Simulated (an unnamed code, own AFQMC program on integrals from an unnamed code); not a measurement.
# The nitrogen atom (quartet): quantum Monte Carlo beside coupled cluster, def2-TZVPP

Aim: compute the nitrogen atom (quartet) with auxiliary-field quantum Monte Carlo on the same integrals as coupled cluster, and set the energies side by side.

The runs use the unnamed code, Gaussian basis, and an in-house AFQMC program on its integrals; all values are calculated; def2-TZVPP, frozen cores.

To be run: Full CI; PBE (unrestricted); r2SCAN (unrestricted); PBE0 (unrestricted); B3LYP (unrestricted); wB97M-V (unrestricted); B2PLYP (unrestricted); CCSD(T) on UHF; Full CI; Full CI (sextet); CCSDT(Q) on UHF; CCSDTQ on UHF; Phaseless AFQMC, CISD trial on UHF; Phaseless AFQMC, single-determinant trial on UHF; Free-projection AFQMC, CISD trial on UHF.

**1. The atom**

A free atom, in its lowest state of this spin that the program finds.

1 atom, charge 0, spin multiplicity 4.

**2. Full CI**

The input, in.yaml:

```yaml
crystal:
  periodic: [false, false, false]
  atoms:
    - {symbol: N, position_ang: [0.000000, 0.000000, 0.000000]}
basis:
  gaussian: {orbitals: def2-TZVPP}
magnetization: {spin_polarized: false, initial_magnetization: 3}
correlation: {method: fci, electrons: outside_noble_gas}
```

On the command line:

```sh
$ dft run in.yaml --threads 1 --pin off --events-out ev --progress --plain --max-ram 24576MiB --backend cuda --devices 0, --max-vram 18GiB
```

What it wrote:

```text
Functional definition: HF
  name "HF"
  cite "Fock, Z. Phys. 61, 126 (1930) doi:10.1007/BF01340294"
  parent pbe
  exchange = exact_x
  correlation = 0
292 factors; integrals over basis functions are off by at most 3.1e-8 eV
mean field evaluation 1: about -1479.4768 eV, gradient 9.3e0 eV
mean field evaluation 2: about -1479.4768 eV, gradient 9.3e0 eV
mean field evaluation 4: about -1480.2727 eV, gradient 1.4e0 eV
mean field evaluation 8: about -1480.2770 eV, gradient 6.6e-4 eV
mean field -1480.27697257 eV, -54.3991753741 hartree, gradient 4.0e-6 eV, S^2 3.750000; 0 other end points of the search recorded, 0 dependent functions left out
mean field evaluation 16: about -1480.3741 eV, gradient 1.5e-1 eV
1 core orbitals not correlated: weight in the atoms' cores, before any rotation towards them, 1.000 or more for the frozen orbitals, at most 0.000 for the correlated occupied ones
reference -1480.27697257 eV, -54.3991753741 hartree; 4, 1 occupied and 26, 29 virtual orbitals, 292 factors
state -1483.45973844 eV, -54.5161398626 hartree
Total energy: -1483.45973844 eV, -54.5161398626 hartree
```

Run time: 20 s. Hardware: 1 × NVIDIA H100 80GB HBM3 with 1 thread of AMD EPYC 7R13 (Zen 3), shared host.

From the report: 103,577 determinants, symmetry Au.

**3. PBE (unrestricted)**

The input, in.yaml:

```yaml
crystal:
  periodic: [false, false, false]
  atoms:
    - {symbol: N, position_ang: [0.000000, 0.000000, 0.000000]}
basis:
  gaussian: {orbitals: def2-TZVPP}
magnetization: {spin_polarized: true, initial_magnetization: 3}
hamiltonian: {xc: {name: PBE}}
output: {orbitals: {seedname: orbitals}}
```

On the command line:

```sh
$ dft run in.yaml --threads 1 --pin off --events-out ev --progress --plain --max-ram 8192MiB --backend cpu
```

What it wrote:

```text
Functional definition: PBE
  name "PBE"
  cite "Perdew, Burke & Ernzerhof, Phys. Rev. Lett. 77, 3865 (1996) doi:10.1103/PhysRevLett.77.3865"
  parent pbe
  parameter kappa = 0.804
  parameter beta = 0.06672455060314922
  exchange = pbe_x(kappa = kappa, mu = beta*pi^2/3)
  correlation = pbe_c(beta = beta)
155 factors; their error is unknown
mean field evaluation 1: about -1483.5577 eV, gradient 8.9e0 eV
mean field evaluation 2: about -1483.6137 eV, gradient 8.0e0 eV
mean field evaluation 4: about -1483.8956 eV, gradient 2.7e-3 eV
mean field evaluation 8: about -1483.8952 eV, gradient 1.1e-5 eV
mean field -1483.89515725 eV, -54.5321412088 hartree, gradient 1.9e-5 eV, S^2 3.752493; 0 other end points of the search recorded, 0 dependent functions left out
reference -1483.89517899 eV, -54.5321420078 hartree; 5, 2 occupied and 26, 29 virtual orbitals, 155 factors
Total energy: -1483.89517899 eV, -54.5321420078 hartree
```

Wall time 0.25 s (1 thread of AMD EPYC 7R13 (Zen 3), shared host).

From the report: ⟨S²⟩ of the determinant 3.752 (pure quartet: 3.75).

**4. r2SCAN (unrestricted)**

in.yaml, as its differences from that of step 3:

```diff
@@ -7,3 +7,2 @@
 magnetization: {spin_polarized: true, initial_magnetization: 3}
-hamiltonian: {xc: {name: PBE}}
-output: {orbitals: {seedname: orbitals}}
+hamiltonian: {xc: {name: r2SCAN}}
```

Same command.

What it wrote:

```text
Functional definition: r2SCAN
  name "r2SCAN"
  cite "Furness, Kaplan, Ning, Perdew & Sun, J. Phys. Chem. Lett. 11, 8208 (2020) doi:10.1021/acs.jpclett.0c02405"
  cite "Furness, Kaplan, Ning, Perdew & Sun, J. Phys. Chem. Lett. 11, 9248 (2020) doi:10.1021/acs.jpclett.0c03077"
  parent r2scan
  parameter k0 = 0.174
  parameter k1 = 0.065
  parameter a1 = 4.9479
  exchange = r2scan_x(k0 = k0, k1 = k1, a1 = a1)
  correlation = r2scan_c
155 factors; their error is unknown
mean field evaluation 1: about -1485.0109 eV, gradient 7.9e0 eV
mean field evaluation 2: about -1485.1232 eV, gradient 5.1e0 eV
mean field evaluation 4: about -1485.2284 eV, gradient 4.4e-3 eV
mean field evaluation 8: about -1485.2251 eV, gradient 4.2e-4 eV
mean field -1485.22505940 eV, -54.5810142113 hartree, gradient 1.7e-5 eV, S^2 3.754613; 0 other end points of the search recorded, 0 dependent functions left out
reference -1485.22506475 eV, -54.5810144080 hartree; 5, 2 occupied and 26, 29 virtual orbitals, 155 factors
Total energy: -1485.22506475 eV, -54.5810144080 hartree
```

It took 0.49 s on 1 thread of AMD EPYC 7R13 (Zen 3), shared host.

From the report: ⟨S²⟩ of the determinant 3.755 (pure quartet: 3.75).

**5. PBE0 (unrestricted)**

in.yaml, as its differences from that of step 4:

```diff
@@ -7,2 +7,3 @@
 magnetization: {spin_polarized: true, initial_magnetization: 3}
-hamiltonian: {xc: {name: r2SCAN}}
+hamiltonian: {xc: {name: PBE0}}
+output: {orbitals: {seedname: orbitals}}
```

Same command.

What it wrote:

```text
Functional definition: PBE0
  name "PBE0"
  cite "Adamo & Barone, J. Chem. Phys. 110, 6158 (1999) doi:10.1063/1.478522"
  cite "Perdew, Burke & Ernzerhof, Phys. Rev. Lett. 77, 3865 (1996) doi:10.1103/PhysRevLett.77.3865"
  parent pbe
  parameter a = 0.25
  parameter kappa = 0.804
  parameter beta = 0.06672455060314922
  exchange = (1 - a)*pbe_x(kappa = kappa, mu = beta*pi^2/3) + a*exact_x
  correlation = pbe_c(beta = beta)
155 factors; their error is unknown
mean field evaluation 1: about -1484.0643 eV, gradient 6.3e0 eV
mean field evaluation 2: about -1484.1586 eV, gradient 3.4e0 eV
mean field evaluation 4: about -1484.2059 eV, gradient 5.1e-3 eV
mean field evaluation 8: about -1484.2129 eV, gradient 1.1e-4 eV
mean field -1484.21285291 eV, -54.5438163090 hartree, gradient 8.4e-6 eV, S^2 3.752998; 0 other end points of the search recorded, 0 dependent functions left out
reference -1484.21286992 eV, -54.5438169338 hartree; 5, 2 occupied and 26, 29 virtual orbitals, 155 factors
Total energy: -1484.21286992 eV, -54.5438169338 hartree
```

Wall time 0.21 s (1 thread of AMD EPYC 7R13 (Zen 3), shared host).

From the report: ⟨S²⟩ of the determinant 3.753 (pure quartet: 3.75).

**6. B3LYP (unrestricted)**

in.yaml, as its differences from that of step 5:

```diff
@@ -7,3 +7,2 @@
 magnetization: {spin_polarized: true, initial_magnetization: 3}
-hamiltonian: {xc: {name: PBE0}}
-output: {orbitals: {seedname: orbitals}}
+hamiltonian: {xc: {name: B3LYP}}
```

Launched as before.

What it wrote:

```text
Functional definition: B3LYP
  name "B3LYP"
  cite "Stephens, Devlin, Chabalowski & Frisch, J. Phys. Chem. 98, 11623 (1994) doi:10.1021/j100096a001"
  cite "Becke, Phys. Rev. A 38, 3098 (1988) doi:10.1103/PhysRevA.38.3098"
  cite "Lee, Yang & Parr, Phys. Rev. B 37, 785 (1988) doi:10.1103/PhysRevB.37.785"
  cite "Vosko, Wilk & Nusair, Can. J. Phys. 58, 1200 (1980) doi:10.1139/p80-159"
  parameter a0 = 0.2
  parameter ax = 0.72
  parameter ac = 0.81
  exchange = (1 - a0 - ax)*slater_x + ax*b88_x + a0*exact_x
  correlation = (1 - ac)*vwn_rpa_c + ac*lyp_c
155 factors; their error is unknown
mean field evaluation 1: about -1485.6450 eV, gradient 7.3e0 eV
mean field evaluation 2: about -1485.7516 eV, gradient 4.8e0 eV
mean field evaluation 4: about -1485.8441 eV, gradient 2.9e-3 eV
mean field evaluation 8: about -1485.8497 eV, gradient 9.5e-5 eV
mean field -1485.84971461 eV, -54.6039698668 hartree, gradient 5.8e-6 eV, S^2 3.753524; 0 other end points of the search recorded, 0 dependent functions left out
reference -1485.84985296 eV, -54.6039749510 hartree; 5, 2 occupied and 26, 29 virtual orbitals, 155 factors
Total energy: -1485.84985296 eV, -54.6039749510 hartree
```

It took 0.22 s on 1 thread of AMD EPYC 7R13 (Zen 3), shared host.

From the report: ⟨S²⟩ of the determinant 3.754 (pure quartet: 3.75).

**7. wB97M-V (unrestricted)**

in.yaml, as its differences from that of step 6:

```diff
@@ -7,2 +7,3 @@
 magnetization: {spin_polarized: true, initial_magnetization: 3}
-hamiltonian: {xc: {name: B3LYP}}
+hamiltonian: {xc: {name: wB97M-V}}
+output: {orbitals: {seedname: orbitals}}
```

The command is unchanged.

What it wrote, cut to the lines that bear on the results:

```text
Functional definition: wB97M-V
  name "wB97M-V"
  cite "Mardirossian & Head-Gordon, J. Chem. Phys. 144, 214110 (2016) doi:10.1063/1.4952647"
  cite "Becke, J. Chem. Phys. 107, 8554 (1997) doi:10.1063/1.475007"
  cite "Vydrov & Van Voorhis, J. Chem. Phys. 133, 244103 (2010) doi:10.1063/1.3521275"
  # Of w^i u^j: cxij and so on, Table III.
[...]
  gx(w, u) = 1 - cx + cx01*u + cx10*w
  gss(w, u) = css00 + css04*u^4 + css10*w + css20*w^2 + css43*w^4*u^3
  gos(w, u) = cos00 + cos10*w + (cos20 + cos21*u)*w^2 + (cos60 + cos61*u)*w^6
[...]
      + integral(e_c_pw_mod_opposite_spin*gos(b97_w_opposite, b97_u_opposite)) + vv10(b, c)
155 factors; their error is unknown
30 factors; integrals over basis functions are off by at most 1.2e-4 eV
[...]
mean field -1485.54052746 eV, -54.5926074485 hartree, gradient 2.1e-5 eV, S^2 3.753181; 0 other end points of the search recorded, 0 dependent functions left out
reference -1485.54054443 eV, -54.5926080724 hartree; 5, 2 occupied and 26, 29 virtual orbitals, 155 factors
Total energy: -1485.54054443 eV, -54.5926080724 hartree
```

It took 0.49 s on 1 thread of AMD EPYC 7R13 (Zen 3), shared host.

From the report: ⟨S²⟩ of the determinant 3.753 (pure quartet: 3.75).

**8. B2PLYP (unrestricted)**

in.yaml, as its differences from that of step 7:

```diff
@@ -7,3 +7,3 @@
 magnetization: {spin_polarized: true, initial_magnetization: 3}
-hamiltonian: {xc: {name: wB97M-V}}
-output: {orbitals: {seedname: orbitals}}
+hamiltonian: {xc: {name: B2PLYP}}
+correlation: {electrons: outside_noble_gas}
```

The command is unchanged.

What it wrote, cut to the lines that bear on the results:

```text
Functional definition: B2PLYP
  name "B2PLYP"
  cite "Grimme, J. Chem. Phys. 124, 034108 (2006) doi:10.1063/1.2148954"
  cite "Becke, Phys. Rev. A 38, 3098 (1988) doi:10.1103/PhysRevA.38.3098"
  cite "Lee, Yang & Parr, Phys. Rev. B 37, 785 (1988) doi:10.1103/PhysRevB.37.785"
[...]
191 factors; integrals over basis functions are off by at most 9.5e-5 eV
[...]
mean field -1484.08387055 eV, -54.5390762946 hartree, gradient 5.4e-7 eV, S^2 3.754795; 0 other end points of the search recorded, 0 dependent functions left out
1 core orbitals not correlated: weight in the atoms' cores, before any rotation towards them, 1.000 or more for the frozen orbitals, at most 0.000 for the correlated occupied ones
reference -1484.08396213 eV, -54.5390796600 hartree; 4, 1 occupied and 26, 29 virtual orbitals, 191 factors
second order -3.04534715 eV of doubles, -0.00000000 eV of singles
Total energy: -1484.90620586 eV, -54.5692965597 hartree
```

It took 0.27 s on 1 thread of AMD EPYC 7R13 (Zen 3), shared host.

From the report: ⟨S²⟩ of the determinant 3.755 (pure quartet: 3.75).

**9. CCSD(T) on UHF**

The input, in.yaml:

```yaml
crystal:
  periodic: [false, false, false]
  atoms:
    - {symbol: N, position_ang: [0.000000, 0.000000, 0.000000]}
basis:
  gaussian: {orbitals: def2-TZVPP}
magnetization: {spin_polarized: true, initial_magnetization: 3}
correlation: {method: ccsd_t, electrons: outside_noble_gas, hamiltonian_folder: ham}
```

On the command line:

```sh
$ dft run in.yaml --threads 1 --pin off --events-out ev --progress --plain --max-ram 24576MiB --backend cuda --devices 0, --max-vram 18GiB
```

What it wrote, cut to the lines that bear on the results:

```text
Functional definition: HF
  name "HF"
  cite "Fock, Z. Phys. 61, 126 (1930) doi:10.1007/BF01340294"
  parent pbe
[...]
191 factors; integrals over basis functions are off by at most 9.5e-5 eV
[...]
mean field -1480.37415657 eV, -54.4027468202 hartree, gradient 1.9e-6 eV, S^2 3.757733; 0 other end points of the search recorded, 0 dependent functions left out
1 core orbitals not correlated: weight in the atoms' cores, before any rotation towards them, 1.000 or more for the frozen orbitals, at most 0.000 for the correlated occupied ones
reference -1480.37415657 eV, -54.4027468202 hartree; 4, 1 occupied and 26, 29 virtual orbitals, 191 factors
second order -2.58144806 eV of doubles, -0.00000000 eV of singles
cycle   1  -2.92141141 eV  change   -3.4e-1 eV  update   3.0e-2
[...]
cycle   8  -3.01860620 eV  change    1.3e-6 eV  update   8.6e-7
perturbative correction -0.06156441 eV, -0.0022624505 hartree
Total energy: -1483.45432718 eV, -54.5159410025 hartree
```

Run time: 3.4 s. Hardware: 1 × NVIDIA H100 80GB HBM3 with 1 thread of AMD EPYC 7R13 (Zen 3), shared host.

From the report: ⟨S²⟩ of the determinant 3.758 (pure quartet: 3.75); correlation -3.0802 eV; T1 0.006; largest double amplitude 0.04.

This run also writes the integrals to the folder ham.

**10. Full CI**

The input, in.yaml:

```yaml
hamiltonian:
  integrals:
    folder: ../ham
correlation: {method: fci}
```

Launched as before.

What it wrote:

```text
Functional definition: HF
  name "HF"
  cite "Fock, Z. Phys. 61, 126 (1930) doi:10.1007/BF01340294"
  parent pbe
  exchange = exact_x
  correlation = 0
reference -1480.37415657 eV, -54.4027468202 hartree; 4, 1 occupied and 26, 29 virtual orbitals, 191 factors
state -1483.46470402 eV, -54.5163223441 hartree
Total energy: -1483.46470402 eV, -54.5163223441 hartree
```

It took 18 s on 1 × NVIDIA H100 80GB HBM3 with 1 thread of AMD EPYC 7R13 (Zen 3), shared host.

From the report: 103,577 determinants.

**11. Full CI (sextet)**

The input, in.yaml:

```yaml
crystal:
  periodic: [false, false, false]
  atoms:
    - {symbol: N, position_ang: [0.000000, 0.000000, 0.000000]}
basis:
  gaussian: {orbitals: def2-TZVPP}
magnetization: {spin_polarized: false, initial_magnetization: 5}
correlation: {method: fci, electrons: outside_noble_gas}
```

Launched as before.

What it wrote:

```text
Functional definition: HF
  name "HF"
  cite "Fock, Z. Phys. 61, 126 (1930) doi:10.1007/BF01340294"
  parent pbe
  exchange = exact_x
  correlation = 0
292 factors; integrals over basis functions are off by at most 3.1e-8 eV
mean field evaluation 1: about -1457.9534 eV, gradient 2.6e1 eV
mean field evaluation 2: about -1458.2950 eV, gradient 2.5e1 eV
mean field evaluation 4: about -1462.4147 eV, gradient 4.7e-1 eV
mean field evaluation 8: about -1462.4254 eV, gradient 3.1e-5 eV
mean field -1462.42544260 eV, -53.7431437479 hartree, gradient 8.7e-7 eV, S^2 8.750000; 0 other end points of the search recorded, 0 dependent functions left out
mean field evaluation 16: about -1461.7657 eV, gradient 1.1e1 eV
1 core orbitals not correlated: weight in the atoms' cores, before any rotation towards them, 1.000 or more for the frozen orbitals, at most 0.000 for the correlated occupied ones
reference -1462.42544260 eV, -53.7431437479 hartree; 5, 0 occupied and 25, 30 virtual orbitals, 292 factors
state -1463.60866322 eV, -53.7866263038 hartree
Total energy: -1463.60866322 eV, -53.7866263038 hartree
```

Wall time 13 s (1 × NVIDIA H100 80GB HBM3 with 1 thread of AMD EPYC 7R13 (Zen 3), shared host).

From the report: 18,091 determinants, symmetry Au.

**12. CCSDT(Q) on UHF**

The input, in.yaml:

```yaml
crystal:
  periodic: [false, false, false]
  atoms:
    - {symbol: N, position_ang: [0.000000, 0.000000, 0.000000]}
basis:
  gaussian: {orbitals: def2-TZVPP}
magnetization: {spin_polarized: true, initial_magnetization: 3}
correlation: {method: ccsdt_q, electrons: outside_noble_gas}
```

Launched as before.

What it wrote, cut to the lines that bear on the results:

```text
Functional definition: HF
  name "HF"
  cite "Fock, Z. Phys. 61, 126 (1930) doi:10.1007/BF01340294"
  parent pbe
[...]
292 factors; integrals over basis functions are off by at most 3.1e-8 eV
[...]
mean field -1480.37415832 eV, -54.4027468846 hartree, gradient 7.9e-7 eV, S^2 3.757734; 0 other end points of the search recorded, 0 dependent functions left out
1 core orbitals not correlated: weight in the atoms' cores, before any rotation towards them, 1.000 or more for the frozen orbitals, at most 0.000 for the correlated occupied ones
reference -1480.37415832 eV, -54.4027468846 hartree; 4, 1 occupied and 26, 29 virtual orbitals, 292 factors
second order -2.58145623 eV of doubles, -0.00000000 eV of singles
cycle   1  -2.92141895 eV  change   -3.4e-1 eV  update   3.4e-2
[...]
cycle   9  -3.08931331 eV  change    1.8e-7 eV  update   4.7e-7
perturbative correction -0.00114057 eV, -0.0000419150 hartree
Total energy: -1483.46461219 eV, -54.5163189695 hartree
```

It took 3.8 s on 1 × NVIDIA H100 80GB HBM3 with 1 thread of AMD EPYC 7R13 (Zen 3), shared host.

From the report: ⟨S²⟩ of the determinant 3.758 (pure quartet: 3.75); correlation -3.0905 eV; T1 0.006; largest double amplitude 0.04.

**13. CCSDTQ on UHF**

in.yaml, as its differences from that of step 12:

```diff
@@ -7,2 +7,2 @@
 magnetization: {spin_polarized: true, initial_magnetization: 3}
-correlation: {method: ccsdt_q, electrons: outside_noble_gas}
+correlation: {method: ccsdtq, electrons: outside_noble_gas}
```

Same command.

What it wrote, cut to the lines that bear on the results:

```text
Functional definition: HF
  name "HF"
  cite "Fock, Z. Phys. 61, 126 (1930) doi:10.1007/BF01340294"
  parent pbe
[...]
292 factors; integrals over basis functions are off by at most 3.1e-8 eV
[...]
mean field -1480.37415832 eV, -54.4027468846 hartree, gradient 7.9e-7 eV, S^2 3.757734; 0 other end points of the search recorded, 0 dependent functions left out
1 core orbitals not correlated: weight in the atoms' cores, before any rotation towards them, 1.000 or more for the frozen orbitals, at most 0.000 for the correlated occupied ones
reference -1480.37415832 eV, -54.4027468846 hartree; 4, 1 occupied and 26, 29 virtual orbitals, 292 factors
second order -2.58145623 eV of doubles, -0.00000000 eV of singles
cycle   1  -2.92141895 eV  change   -3.4e-1 eV  update   3.4e-2
[...]
cycle  10  -3.09054893 eV  change   -1.9e-8 eV  update   2.2e-7
Total energy: -1483.46470725 eV, -54.5163224630 hartree
```

Run time: 8 s. Hardware: 1 × NVIDIA H100 80GB HBM3 with 1 thread of AMD EPYC 7R13 (Zen 3), shared host.

From the report: ⟨S²⟩ of the determinant 3.758 (pure quartet: 3.75); correlation -3.0905 eV; T1 0.006; largest double amplitude 0.04.

(Continued in part 2 of 2.)
